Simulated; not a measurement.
## Ge2W under changes of volume

One of the cells (15.049 Å³/atom); the others are scaled copies at fixed shape and fractional positions:

```
CELL_PARAMETERS angstrom
-1.66000 1.66000 4.09600
1.66000 -1.66000 4.09600
1.66000 1.66000 -4.09600
ATOMIC_POSITIONS crystal
W 0.00000 0.00000 0.00000
Ge 0.66670 0.66670 0.00000
Ge 0.33330 0.33330 0.00000
```

* Program: an electronic-structure code
* Functional: r2SCAN
* Potentials or basis: built-in PAW
* Cutoff: 500 eV (not typed: the program's choice for these potentials)
* k mesh: 11 × 11 × 11
* Occupations: fermi-dirac, width 0.05 eV
* Spin: no spin polarisation

```csv
volume (Å³/atom),energy over the lowest point (meV/atom),pressure (GPa),largest force (eV/Å)
14.146,33.05,13.2,0.587
14.447,13.30,8.1,0.623
14.748,2.60,3.5,0.656
15.049,0.00,-0.6,0.685
15.350,?,?,?
15.651,15.67,-7.4,0.736
15.952,32.46,-10.3,0.759
```

Problem. What does the run at 15.350 Å³/atom give?

Solution. Energy over the lowest point 4.62 meV/atom; pressure -4.2 GPa; largest force 0.712 eV/Å.

Worked out: A Birch-Murnaghan fit of order 3 (a polynomial in V^(-2/3)) to the other rows has its minimum at 15.00 Å³/atom with B0 = V·E''(V) = 195 GPa and B' = 4.7 at fixed shape and positions, which overstates the stiffness. It gives 4.62 meV/atom at 15.350 Å³/atom, against the run's 4.62, and -dE/dV = -4.2 GPa, against -4.2.

Energies are extrapolated to zero smearing.

Caveats: the cell's inner coordinates are idealised or old, which leaves forces on the atoms; the PAW data sets come from PBE, with cores solved anew for the run's functional, which leaves a small shift of forces and pressure.

Run times: 7 timed runs behind this (r2SCAN single point; inputs of 3 atoms) needed 9.3 to 16 s of wall time each (median 9.7 s), on 2 threads of Arm Neoverse V2. Launch command: `dft run input.yaml --threads 2 --pin off --max-ram 5632MiB --backend cpu --events-out ev --progress --plain --runs-dir out`. The hosts were shared, and the program was a development build.
